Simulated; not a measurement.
A first try at a formation energy from the elements of BeAu3 and its elements, using the program through its Python package.

Input file `beau3_beau3.cif`:
```cif
data_BeAu3
_cell_length_a 4.011706
_cell_length_b 4.011706
_cell_length_c 4.011706
_cell_angle_alpha 90.00000
_cell_angle_beta 90.00000
_cell_angle_gamma 90.00000
_symmetry_space_group_name_H-M 'P 1'
_symmetry_Int_Tables_number 1
loop_
_symmetry_equiv_pos_as_xyz
'x, y, z'
loop_
_atom_site_label
_atom_site_type_symbol
_atom_site_fract_x
_atom_site_fract_y
_atom_site_fract_z
Be1 Be    0.000000    0.000000    0.000000
Au2 Au    0.000000    0.500000    0.500000
Au3 Au    0.500000    0.000000    0.500000
Au4 Au    0.500000    0.500000    0.000000
```

The script reads `beau3_be.vasp`:
```text
Be
1.0
   2.28530000    0.00000000    0.00000000
  -1.14265000    1.97912786    0.00000000
   0.00000000    0.00000000    3.58420000
Be
2
Direct
   0.33333333    0.66666667    0.25000000
   0.66666667    0.33333333    0.75000000
```

Contents of `beau3_au.cif`:
```cif
data_Au
_cell_length_a 2.877925
_cell_length_b 2.877925
_cell_length_c 2.877925
_cell_angle_alpha 60.00000
_cell_angle_beta 60.00000
_cell_angle_gamma 60.00000
_symmetry_space_group_name_H-M 'P 1'
_symmetry_Int_Tables_number 1
loop_
_symmetry_equiv_pos_as_xyz
'x, y, z'
loop_
_atom_site_label
_atom_site_type_symbol
_atom_site_fract_x
_atom_site_fract_y
_atom_site_fract_z
Au1 Au    0.000000    0.000000    0.000000
```

The script, `formation_beau3.py`:
```python
'''Is BeAu3 bound against its elements, after relaxing cells and atoms.'''

from collections import Counter
import warnings

import dft as az
from ase.io import read
import numpy as np


def solve(name, crystal):
    calc = (
        crystal.calculation()
        .functional('pbe')
        .basis(470)
        .kpoints(spacing=0.33)
        .occupations('gaussian', width=0.1)
        .stress()
    )
    calc = calc.relax(force_tolerance=0.01, max_steps=30, cell=True)
    return calc.run(threads=1, pin='off')


def counts(outcome):
    return Counter(site.symbol for site in outcome.lattice.sites)

def formation_energy(outcome, mu):
    n = counts(outcome)
    return (outcome.report['energy_sigma0_ev'] - sum(k * mu[element] for element, k in n.items())) / sum(n.values())


def volume_per_atom(outcome):
    return abs(np.linalg.det(outcome.lattice.cell_ang)) / len(outcome.lattice.sites)


def main() -> None:
    warnings.simplefilter('ignore')

    phases = {}
    atoms = read('beau3_beau3.cif')
    beau3 = az.Crystal.from_ase(atoms)
    phases['BeAu3'] = beau3
    atoms = read('beau3_be.vasp', format='vasp')
    be = az.Crystal.from_ase(atoms)
    phases['Be'] = be
    atoms = read('beau3_au.cif')
    au = az.Crystal.from_ase(atoms)
    phases['Au'] = au

    done = {}
    for name, crystal in phases.items():
        done[name] = solve(name, crystal)
        print(f'{name}: {done[name].report["energy_sigma0_ev"]:.4f} eV, {len(done[name].lattice.sites)} atoms')

    # energy of one atom in its reference phase
    references = {'Be': 'Be', 'Au': 'Au'}
    mu = {element: done[name].report['energy_sigma0_ev'] for element, name in references.items()}

    target = done['BeAu3']
    heat = formation_energy(target, mu)
    n = counts(target)
    print('cell content:', dict(n), ' volume', round(volume_per_atom(target), 3), 'A^3/atom')
    print('formation energy', round(heat, 4), 'eV/atom,', round(heat * sum(n.values()), 4), 'eV per cell')
    print('bound against the elements' if heat < 0 else 'unbound against the elements')


if __name__ == '__main__':
    main()
```

`python formation_beau3.py` gives:
```text
BeAu3: -39540.5341 eV, 4 atoms
Be: -185.5041 eV, 2 atoms
Au: -13149.3528 eV, 1 atoms
cell content: {<Element.BE: 'Be'>: 1, <Element.AU: 'Au'>: 3}  volume 15.988 A^3/atom
formation energy 23.2571 eV/atom, 93.0284 eV per cell
unbound against the elements
```

The script ran to its end, but the result can't be trusted. Why?

The fault: the references' energies are taken per cell, not per atom. The correction:

```diff
--- before
+++ after
@@ -56,3 +56,3 @@
     references = {'Be': 'Be', 'Au': 'Au'}
-    mu = {element: done[name].report['energy_sigma0_ev'] for element, name in references.items()}
+    mu = {element: done[name].report['energy_sigma0_ev'] / len(done[name].lattice.sites) for element, name in references.items()}
```

After the fix:

```console
$ python formation_beau3.py
BeAu3: -39540.5341 eV, 4 atoms
Be: -185.5041 eV, 2 atoms
Au: -13149.3528 eV, 1 atoms
cell content: {<Element.BE: 'Be'>: 1, <Element.AU: 'Au'>: 3}  volume 15.988 A^3/atom
formation energy 0.0691 eV/atom, 0.2763 eV per cell
unbound against the elements
```

Total energies depend on the potentials; only differences at equal settings carry meaning. Spin-orbit coupling, which matters for elements this heavy, is left out. The cells come from databases of deposited and of computed structures, and not all need be stable phases. The compound is the structure given, not necessarily its lowest; energies are at zero temperature, with no correction for gases. A semilocal functional's error on such energies is often 0.05 to 0.1 eV an atom, and 0.1 to 0.3 eV against gases such as O2 or F2. Finished in 11 s on 1 thread of Arm Neoverse V2 (shared host), peak memory 0.44 GiB.
